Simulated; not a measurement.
**Pt: random displacements**

The task, for Pt: compute energies and forces of randomly disturbed cells.

The COD entry's cell or inner coordinates are ideal or old and differ from later refinements, so a difference from it is no clean test against experiment.

Method: DFT PBEsol, scalar-relativistic, plane waves, PAW.

### Step 1. The starting structure

Symmetry: Fm-3m, No. 225, cubic system. Conventional cell: a = 3.916 Å, b = 3.916 Å, c = 3.916 Å, α = 90.00°, β = 90.00°, γ = 90.00°. Around Pt (site symmetry m-3m) lie 12 Pt at 2.77 Å.

Coordinates:

```cif
data_structure
_symmetry_space_group_name_H-M 'Fm-3m'
_symmetry_Int_Tables_number 225
_cell_length_a 3.9158
_cell_length_b 3.9158
_cell_length_c 3.9158
_cell_angle_alpha 90.000
_cell_angle_beta 90.000
_cell_angle_gamma 90.000
_cell_volume 60.04
loop_
_atom_site_label
_atom_site_type_symbol
_atom_site_symmetry_multiplicity
_atom_site_Wyckoff_symbol
_atom_site_fract_x
_atom_site_fract_y
_atom_site_fract_z
_atom_site_occupancy
Pt1 Pt 4 a 0.00000 0.00000 0.00000 1
```

The cell is taken as given, not relaxed at this level.

### Step 2. The reference cell

The cell is repeated 8 times, 8 atoms in all. Reference values: F = -99070.6433 eV; pressure 0.60 GPa; largest force 0.000 eV/Å; gap on the mesh none (metal). It was computed beforehand with the settings of the runs below.

### Step 3. The scan: random displacements

All atoms are moved at random with no net shift, in some cells together with a random strain.

### Step 4. Point rms move = 0.151 Å

input.yaml reads:

```yaml
crystal:
  lattice:
    - [3.927644209, 0.0260648065, 3.9396274127]
    - [3.8990167684, 3.9593239677, 0.0546922471]
    - [0.0146118325, 3.9994043824, 3.9510803867]
  atoms:
    - { symbol: Pt, position: [-0.0059842084, -0.0185398961, 0.0017591625] }
    - { symbol: Pt, position: [-0.0188736972, 0.4698187066, 0.0253936887] }
    - { symbol: Pt, position: [0.5129727636, -0.0233685574, 0.0228049759] }
    - { symbol: Pt, position: [0.5194408877, 0.5092759314, -0.019264788] }
    - { symbol: Pt, position: [0.0007738881, 0.0351968839, 0.4807260168] }
    - { symbol: Pt, position: [0.0009080951, 0.5199264436, 0.5222316374] }
    - { symbol: Pt, position: [0.4971337309, 0.0135405565, 0.4794212475] }
    - { symbol: Pt, position: [0.4936285402, 0.4941499315, 0.4869280591] }
basis:
  ecutwfc: 420
kpoints:
  mp_grid: { grid: [10, 10, 10] }
hamiltonian:
  xc: pbesol
scf:
  occupations: { method: gaussian, width: 0.15 }
output:
  forces: true
  stress: true
  eigenvalues: true
```

Command:

```sh
> dft run input.yaml --threads 2 --pin off --max-ram 5120MiB --backend cpu --events-out ev --progress --plain --runs-dir out
```

Output, shortened:

```text
Warning: RAYON_NUM_THREADS=2 ignored (pool sized by the plan → 2); use --threads N
[...]
Pseudopotentials: kind: paw
Pseudopotential: Pt, paw, valence charge 18, recommended cutoff 420 eV (normal), Pt.paw
Functional definition: PBEsol
[...]
Crystal: 8 atoms, lattice volume = 121.388 Å³
Basis set: ecut = 420 eV, 2379 PW (Γ), exchange–correlation on 80×80×80 points (8 copies of the dense FFT grid, shifted against one another)
Bands: 87, of which v1, the nominal top of the filled ones, is band 72 counted from 1 (71 counted from 0)
Symmetry: 1 space group operations
Space group: P1 (ITA 1), of the structure as read, at distance tolerance 5.0e-5 Å
k-points: 504 of 1000 (time reversal used)
[...]
SCF iter   1: F=—  HF=-99069.414773 eV  |F-HF|=—  |Δ(HF+E_count)|=         —  Δρ=8.24e-3  dr2=5.65e-2  ethr=1.77e-3  ⟨swp⟩=5.2  Hψ=148653  notcnv=0  defer=1220
[...]
SCF iter   6: F=-99069.403663 eV  HF=-99069.403663 eV  |F-HF|=2.41e-8  |Δ(HF+E_count)|=   1.84e-7  Δρ=6.46e-6  dr2=5.14e-8  ethr=6.94e-11  ⟨swp⟩=8.7  Hψ=171881  notcnv=0
[...]
SCF converged after 6 iterations
Free energy (F): -99069.403663 eV
[...]
E sigma→0 (E₀):  -99069.324320 eV
Entropy (-TS):   -0.158686 eV (-19.836 meV/atom)
Fermi energy:    23.080506 eV
[...]
--- Forces (eV/Å), atoms counted from 1 ---
  atom   1  Pt     0.90873344    -0.52238045     0.67196303
  atom   2  Pt     3.33507564    -0.39303366     0.04858021
  atom   3  Pt     0.78119690    -0.32355715    -2.45817073
  atom   4  Pt    -1.75717623     0.03725705    -1.55671560
  atom   5  Pt    -2.12762717     0.16376677     1.83544814
  atom   6  Pt    -0.38390178    -1.28587210    -1.25538959
  atom   7  Pt    -0.52831275     0.65472825     1.08234708
  atom   8  Pt    -0.22798200     1.66909394     1.63193970
[...]
--- Stress (GPa, compression-positive) ---
        5.760802      -1.410227      -1.430059
       -1.410227       1.725450      -0.393101
       -1.430059      -0.393102       6.980822
  P = ⅓ Tr σ = 4.8224 GPa (48.224 kbar)
--- Band table (eV; the first three rows and the last of 504) ---
[...]
```

It took 3 min on 2 threads of Arm Neoverse V2, shared host; peak memory 3.2 GiB.

### Step 5. At rms move = 0.425 Å

input.yaml reads:

```yaml
crystal:
  lattice:
    - [3.9158, 0.0, 3.9158]
    - [3.9158, 3.9158, 0.0]
    - [0.0, 3.9158, 3.9158]
  atoms:
    - { symbol: Pt, position: [0.0179087426, -0.0365448317, -0.0702337728] }
    - { symbol: Pt, position: [0.0068118393, 0.5178277971, -0.0065123436] }
    - { symbol: Pt, position: [0.4322935655, -0.0430587446, 0.0643207533] }
    - { symbol: Pt, position: [0.5809545698, 0.5061119797, 0.0339189375] }
    - { symbol: Pt, position: [-0.0580080831, -0.0769076711, 0.5395131623] }
    - { symbol: Pt, position: [0.0574787419, 0.5603835886, 0.4671438831] }
    - { symbol: Pt, position: [0.4732201589, 0.0062496523, 0.5259264138] }
    - { symbol: Pt, position: [0.4893404651, 0.5659382297, 0.4459229664] }
basis:
  ecutwfc: 420
kpoints:
  mp_grid: { grid: [10, 10, 10] }
hamiltonian:
  xc: pbesol
scf:
  occupations: { method: gaussian, width: 0.15 }
output:
  forces: true
  stress: true
  eigenvalues: true
  write_density: true
  write_potential: true
  elf: true
  volumetric_format: npy
```

Command:

```sh
> dft run input.yaml --threads 2 --pin off --max-ram 5120MiB --backend cpu --events-out ev --progress --plain --runs-dir out
```

Output, shortened:

```text
[...]
SCF converged after 7 iterations
Free energy (F): -99055.950937 eV
[...]
E sigma→0 (E₀):  -99055.893928 eV
Entropy (-TS):   -0.114019 eV (-14.252 meV/atom)
Fermi energy:    23.755203 eV
[...]
--- Forces (eV/Å), atoms counted from 1 ---
  atom   1  Pt     1.30386562     5.78822466    -0.50225959
  atom   2  Pt     0.16560525    -2.74420963     8.13332204
  atom   3  Pt    10.83103715     5.72978833    -9.61509646
  atom   4  Pt    -7.45916469   -11.95473908    -6.66438656
  atom   5  Pt    14.20231805    20.39561079    -4.42431464
  atom   6  Pt   -16.07699257   -20.06078338    -1.88737977
  atom   7  Pt     1.00263031    -1.42090737    -2.08373078
  atom   8  Pt    -3.96931800     4.26699413    17.04387398
[...]
--- Stress (GPa, compression-positive) ---
       70.104298      28.429687      -1.767774
       28.429686      90.479151       0.043201
       -1.767778       0.043203      57.436819
  P = ⅓ Tr σ = 72.6734 GPa (726.734 kbar)
--- Band table (eV; the first three rows and the last of 504) ---
[...]
```

Wall time 4.8 min (2 threads of Arm Neoverse V2, shared host); peak memory 3.1 GiB.

Density in a lattice plane of the grid's cell (edges 5.54 and 5.54 Å, at 0.506 of the third edge), which holds Pt.

Values in e/Å³, 12 rows by 12 columns:
```
 7.25  7.87  2.77  0.38  0.16  0.23  1.05  4.23  5.25  1.84  0.69  2.09
 1.29  2.34  1.41  0.42  0.18  0.13  0.20  0.50  0.92  0.72  0.40  0.47
 0.42  0.48  0.44  0.34  0.26  0.19  0.15  0.15  0.19  0.25  0.30  0.36
 1.37  0.79  0.39  0.36  0.61  0.83  0.51  0.22  0.13  0.17  0.36  0.91
 5.94  4.89  1.31  0.52  1.39  4.17  3.89  1.10  0.25  0.15  0.38  2.13
 7.74 10.27  5.10  0.89  1.39  6.50  9.67  5.31  0.81  0.19  0.26  1.58
 3.10  7.62  6.38  1.48  0.76  3.11  8.34  7.52  2.01  0.31  0.19  0.48
 0.52  1.78  2.48  1.10  0.52  0.78  2.35  3.52  1.66  0.42  0.22  0.23
 0.30  0.33  0.44  0.46  0.47  0.72  1.01  0.98  0.69  0.44  0.39  0.36
 1.42  0.47  0.24  0.23  0.45  1.86  4.37  3.08  0.96  0.53  1.04  2.04
 7.69  2.88  0.44  0.18  0.31  2.08  8.60 10.02  4.39  0.87  1.85  6.67
11.81  8.26  1.61  0.24  0.19  0.78  5.73 10.99  8.20  1.76  1.32  6.48
```
Columns run along the first of these edges and rows up along the second, over one cell in 12 and 12 even steps from the bottom left corner. Atoms in the plane (fractional): Pt at (0.01, 0.99), Pt at (0.58, 0.03).

ELF in the same plane.

Values, 12 rows by 12 columns:
```
0.66 0.66 0.51 0.23 0.19 0.22 0.38 0.55 0.62 0.42 0.31 0.43
0.37 0.46 0.40 0.28 0.22 0.18 0.20 0.22 0.28 0.31 0.26 0.27
0.27 0.26 0.25 0.26 0.26 0.22 0.19 0.17 0.17 0.22 0.24 0.24
0.37 0.30 0.25 0.25 0.31 0.35 0.31 0.24 0.19 0.22 0.27 0.33
0.62 0.59 0.36 0.29 0.39 0.60 0.60 0.43 0.25 0.20 0.25 0.48
0.67 0.67 0.58 0.31 0.37 0.64 0.67 0.63 0.35 0.22 0.22 0.41
0.54 0.66 0.64 0.36 0.30 0.47 0.66 0.66 0.44 0.23 0.22 0.27
0.29 0.43 0.50 0.36 0.27 0.29 0.41 0.50 0.42 0.26 0.25 0.25
0.28 0.27 0.27 0.30 0.28 0.28 0.33 0.33 0.28 0.27 0.27 0.26
0.41 0.29 0.24 0.25 0.25 0.43 0.54 0.45 0.31 0.27 0.34 0.44
0.66 0.51 0.25 0.21 0.20 0.41 0.67 0.68 0.54 0.30 0.40 0.64
0.67 0.67 0.38 0.20 0.20 0.31 0.64 0.67 0.65 0.37 0.36 0.61
```
Columns run along the first of these edges and rows up along the second, over one cell in 12 and 12 even steps from the bottom left corner. Atoms in the plane (fractional): Pt at (0.01, 0.99), Pt at (0.58, 0.03).

Both are smooth fields of the valence electrons: close to the nuclei they are not physical.

### Step 6. rms move = 0.084 Å

input.yaml reads:

```yaml
crystal:
  lattice:
    - [3.9158, 0.0, 3.9158]
    - [3.9158, 3.9158, 0.0]
    - [0.0, 3.9158, 3.9158]
  atoms:
    - { symbol: Pt, position: [-0.0015437227, 0.0040529849, 0.0021397158] }
    - { symbol: Pt, position: [-0.0069916133, 0.503086264, 0.0039080723] }
    - { symbol: Pt, position: [0.5052034756, -0.0115574495, 4.8644e-06] }
    - { symbol: Pt, position: [0.4948974052, 0.4938442182, 0.014160221] }
    - { symbol: Pt, position: [-0.0028787652, 0.0221274058, 0.5104450436] }
    - { symbol: Pt, position: [0.0104854673, 0.5007447569, 0.4828263674] }
    - { symbol: Pt, position: [0.4894739715, 0.0020231319, 0.4866096589] }
    - { symbol: Pt, position: [0.5113537815, 0.4856786877, 0.4999060566] }
basis:
  ecutwfc: 420
kpoints:
  mp_grid: { grid: [10, 10, 10] }
hamiltonian:
  xc: pbesol
scf:
  occupations: { method: gaussian, width: 0.15 }
output:
  forces: true
  stress: true
  eigenvalues: true
```

Command:

```sh
> dft run input.yaml --threads 2 --pin off --max-ram 5120MiB --backend cpu --events-out ev --progress --plain --runs-dir out
```

Output, shortened:

```text
Warning: RAYON_NUM_THREADS=2 ignored (pool sized by the plan → 2); use --threads N
[...]
Pseudopotentials: kind: paw
Pseudopotential: Pt, paw, valence charge 18, recommended cutoff 420 eV (normal), Pt.paw
Functional definition: PBEsol
[...]
Crystal: 8 atoms, lattice volume = 120.086 Å³
Basis set: ecut = 420 eV, 2397 PW (Γ), exchange–correlation on 80×80×80 points (8 copies of the dense FFT grid, shifted against one another)
Bands: 87, of which v1, the nominal top of the filled ones, is band 72 counted from 1 (71 counted from 0)
Symmetry: 1 space group operations
Space group: P1 (ITA 1), of the structure as read, at distance tolerance 4.9e-5 Å
k-points: 504 of 1000 (time reversal used)
[...]
SCF iter   1: F=—  HF=-99070.170194 eV  |F-HF|=—  |Δ(HF+E_count)|=         —  Δρ=6.91e-3  dr2=4.24e-2  ethr=1.77e-3  ⟨swp⟩=5.2  Hψ=148998  notcnv=0  defer=1097
[...]
SCF iter   6: F=-99070.161310 eV  HF=-99070.161310 eV  |F-HF|=1.14e-8  |Δ(HF+E_count)|=   6.68e-8  Δρ=5.16e-6  dr2=2.88e-8  ethr=6.94e-11  ⟨swp⟩=8.6  Hψ=167414  notcnv=0
[...]
SCF converged after 6 iterations
Free energy (F): -99070.161310 eV
[...]
E sigma→0 (E₀):  -99070.081339 eV
Entropy (-TS):   -0.159943 eV (-19.993 meV/atom)
Fermi energy:    23.398310 eV
[...]
--- Forces (eV/Å), atoms counted from 1 ---
  atom   1  Pt     0.16936896     0.23188918     0.35146599
  atom   2  Pt     0.59078236    -1.02298811    -0.21587483
  atom   3  Pt    -0.02672872     0.29563380    -0.71383150
  atom   4  Pt     0.93478407    -0.94544732    -0.87637838
  atom   5  Pt    -1.54601889    -2.03398967    -0.32315400
  atom   6  Pt     0.06228699     2.13127384     0.28373982
  atom   7  Pt     0.21624713     0.10877583     1.95859805
  atom   8  Pt    -0.40072303     1.23485269    -0.46456449
[...]
--- Stress (GPa, compression-positive) ---
        3.694208      -0.158099       0.448865
       -0.158099       3.169604      -0.545831
        0.448865      -0.545831       3.501043
  P = ⅓ Tr σ = 3.4550 GPa (34.550 kbar)
--- Band table (eV; the first three rows and the last of 504) ---
[...]
```

It took 3 min on 2 threads of Arm Neoverse V2, shared host; peak memory 3.1 GiB.

### Step 7. At rms move = 0.514 Å

input.yaml reads:

```yaml
crystal:
  lattice:
    - [3.9225473156, 0.1401100986, 4.1307241982]
    - [3.8560898178, 3.8485880284, 0.2065675964]
    - [0.119440316, 3.9357153089, 4.1513939808]
  atoms:
    - { symbol: Pt, position: [0.0387812791, 0.008800125, -0.0799575408] }
    - { symbol: Pt, position: [-0.0368101887, 0.4623326521, 8.83003e-05] }
    - { symbol: Pt, position: [0.4642554279, -0.0652909635, 0.1220460988] }
    - { symbol: Pt, position: [0.5320216093, 0.4666608289, 0.0314864695] }
    - { symbol: Pt, position: [0.0083644724, 0.0654331782, 0.3882042319] }
    - { symbol: Pt, position: [-0.0074795497, 0.4429202317, 0.5990911445] }
    - { symbol: Pt, position: [0.5451455211, 0.0870670789, 0.5354648716] }
    - { symbol: Pt, position: [0.4557214286, 0.5320768687, 0.4035764243] }
basis:
  ecutwfc: 420
kpoints:
  mp_grid: { grid: [10, 10, 10] }
hamiltonian:
  xc: pbesol
scf:
  occupations: { method: gaussian, width: 0.15 }
output:
  forces: true
  stress: true
  eigenvalues: true
```

Command:

```sh
> dft run input.yaml --threads 2 --pin off --max-ram 5120MiB --backend cpu --events-out ev --progress --plain --runs-dir out
```

Output, shortened:

```text
Warning: RAYON_NUM_THREADS=2 ignored (pool sized by the plan → 2); use --threads N
[...]
Pseudopotentials: kind: paw
Pseudopotential: Pt, paw, valence charge 18, recommended cutoff 420 eV (normal), Pt.paw
Functional definition: PBEsol
[...]
Crystal: 8 atoms, lattice volume = 118.033 Å³
Basis set: ecut = 420 eV, 2303 PW (Γ), exchange–correlation on 80×80×80 points (8 copies of the dense FFT grid, shifted against one another)
Bands: 87, of which v1, the nominal top of the filled ones, is band 72 counted from 1 (71 counted from 0)
Symmetry: 1 space group operations
Space group: P1 (ITA 1), of the structure as read, at distance tolerance 4.9e-5 Å
k-points: 504 of 1000 (time reversal used)
[...]
SCF iter   1: F=—  HF=-99041.804887 eV  |F-HF|=—  |Δ(HF+E_count)|=         —  Δρ=1.69e-2  dr2=2.26e-1  ethr=1.77e-3  ⟨swp⟩=5.9  Hψ=159954  notcnv=0  defer=698
[...]
SCF iter   8: F=-99041.757681 eV  HF=-99041.757681 eV  |F-HF|=3.94e-9  |Δ(HF+E_count)|=   1.36e-8  Δρ=2.25e-6  dr2=8.49e-9  ethr=6.94e-11  ⟨swp⟩=9.8  Hψ=167165  notcnv=0
[...]
SCF converged after 8 iterations
Free energy (F): -99041.757681 eV
[...]
E sigma→0 (E₀):  -99041.702307 eV
Entropy (-TS):   -0.110747 eV (-13.843 meV/atom)
Fermi energy:    24.491171 eV
[...]
--- Forces (eV/Å), atoms counted from 1 ---
  atom   1  Pt   -13.59478047    -5.69205318     9.81682308
  atom   2  Pt    13.43601011     4.01433274     1.18629226
  atom   3  Pt    33.25443666    -3.24297955    -9.50756402
  atom   4  Pt    -5.69235331    -9.52486577   -14.76893982
  atom   5  Pt    -9.82193554    10.03728475     8.54269400
  atom   6  Pt     9.71016126    -3.46373151   -17.78697922
  atom   7  Pt   -21.94970785   -13.25533587     7.95549701
  atom   8  Pt    -5.34183910    21.12736186    14.56217581
[...]
--- Stress (GPa, compression-positive) ---
      170.172244       7.266772     -52.380189
        7.266772     118.332433     -25.957745
      -52.380188     -25.957746     130.855551
  P = ⅓ Tr σ = 139.7867 GPa (1397.867 kbar)
--- Band table (eV; the first three rows and the last of 504) ---
[...]
```

Run time: 3.6 min. Hardware: 2 threads of Arm Neoverse V2, shared host; peak memory 3.1 GiB.

### Step 8. At rms move = 0.193 Å

input.yaml reads:

```yaml
crystal:
  lattice:
    - [3.7156928538, 0.1064382133, 4.0101900133]
    - [3.7353098572, 3.7530491932, 0.0868212099]
    - [-0.0861300257, 3.9260004287, 4.2027582522]
  atoms:
    - { symbol: Pt, position: [-0.0574295671, -0.0079276708, 0.0172109394] }
    - { symbol: Pt, position: [0.0394090982, 0.4744473282, 0.005113839] }
    - { symbol: Pt, position: [0.5034445009, 0.0450929128, -0.0166112205] }
    - { symbol: Pt, position: [0.5039407649, 0.4792886441, -0.0125103996] }
    - { symbol: Pt, position: [-0.0140285367, -0.0189685294, 0.5184210845] }
    - { symbol: Pt, position: [-0.0027358393, 0.542419433, 0.4703219824] }
    - { symbol: Pt, position: [0.5241553515, -0.0045954011, 0.5160112959] }
    - { symbol: Pt, position: [0.5032442276, 0.4902432832, 0.5020424788] }
basis:
  ecutwfc: 420
kpoints:
  mp_grid: { grid: [10, 10, 10] }
hamiltonian:
  xc: pbesol
scf:
  occupations: { method: gaussian, width: 0.15 }
output:
  forces: true
  stress: true
  eigenvalues: true
```

Command:

```sh
> dft run input.yaml --threads 2 --pin off --max-ram 5120MiB --backend cpu --events-out ev --progress --plain --runs-dir out
```

Output, shortened:

```text
[...]
SCF converged after 6 iterations
Free energy (F): -99066.367594 eV
[...]
E sigma→0 (E₀):  -99066.302209 eV
Entropy (-TS):   -0.130770 eV (-16.346 meV/atom)
Fermi energy:    24.640322 eV
[...]
--- Forces (eV/Å), atoms counted from 1 ---
  atom   1  Pt     5.39028615    -1.32248413     3.27820993
  atom   2  Pt    -3.20526309     1.30017124    -4.08853058
  atom   3  Pt    -7.72167764    -4.60730280     0.46250795
  atom   4  Pt     5.19046015     5.17676491     0.67952642
  atom   5  Pt     4.23817841     0.47772519     1.66815230
  atom   6  Pt    -2.82928186    -2.96416547     3.02439999
  atom   7  Pt    -3.48707784     1.71056419    -3.16277781
  atom   8  Pt     2.42432608     0.22871803    -1.86147912
[...]
--- Stress (GPa, compression-positive) ---
       31.610040       8.762383       5.731219
        8.762385      40.640999      -8.697634
        5.731220      -8.697632      33.548000
  P = ⅓ Tr σ = 35.2663 GPa (352.663 kbar)
--- Band table (eV; the first three rows and the last of 504) ---
[...]
```

Wall time 3 min (2 threads of Arm Neoverse V2, shared host); peak memory 3 GiB.

### Step 9. The scan collected

The scan, with free energies counted from the undisturbed cell:

| rms move (Å) | ΔE (meV/atom) | largest force (eV/Å) | shortest distance (Å) | pressure (GPa) |
| --- | --- | --- | --- | --- |
| 0.000 | 0.0 | 0.00 | 2.77 | 0.6 |
| 0.084 | 60.2 | 2.58 | 2.61 | 3.5 |
| 0.151 | 155.0 | 3.36 | 2.46 | 4.8 |
| 0.193 | 534.5 | 9.00 | 2.31 | 35.3 |
| 0.425 | 1836.5 | 25.78 | 1.97 | 72.7 |
| 0.514 | 3610.7 | 34.74 | 1.93 | 139.8 |

### Step 10. Summary of results

| quantity | value |
| --- | --- |
| costliest cell | 3610.7 meV/atom at an rms move of 0.514 Å |

**Reading.** The cost runs from 60.2 to 3610.7 meV/atom. Energy over the square of the rms move lies between 6.8 and 14.3 eV/Å² per atom; a harmonic solid under isotropic random moves would keep it roughly constant, while strain and close contacts change it. The runs treat Pt without spin-orbit coupling. Where forces pass 15 eV/Å atoms stand far too close, the PAW spheres overlap strongly and those numbers are rough.
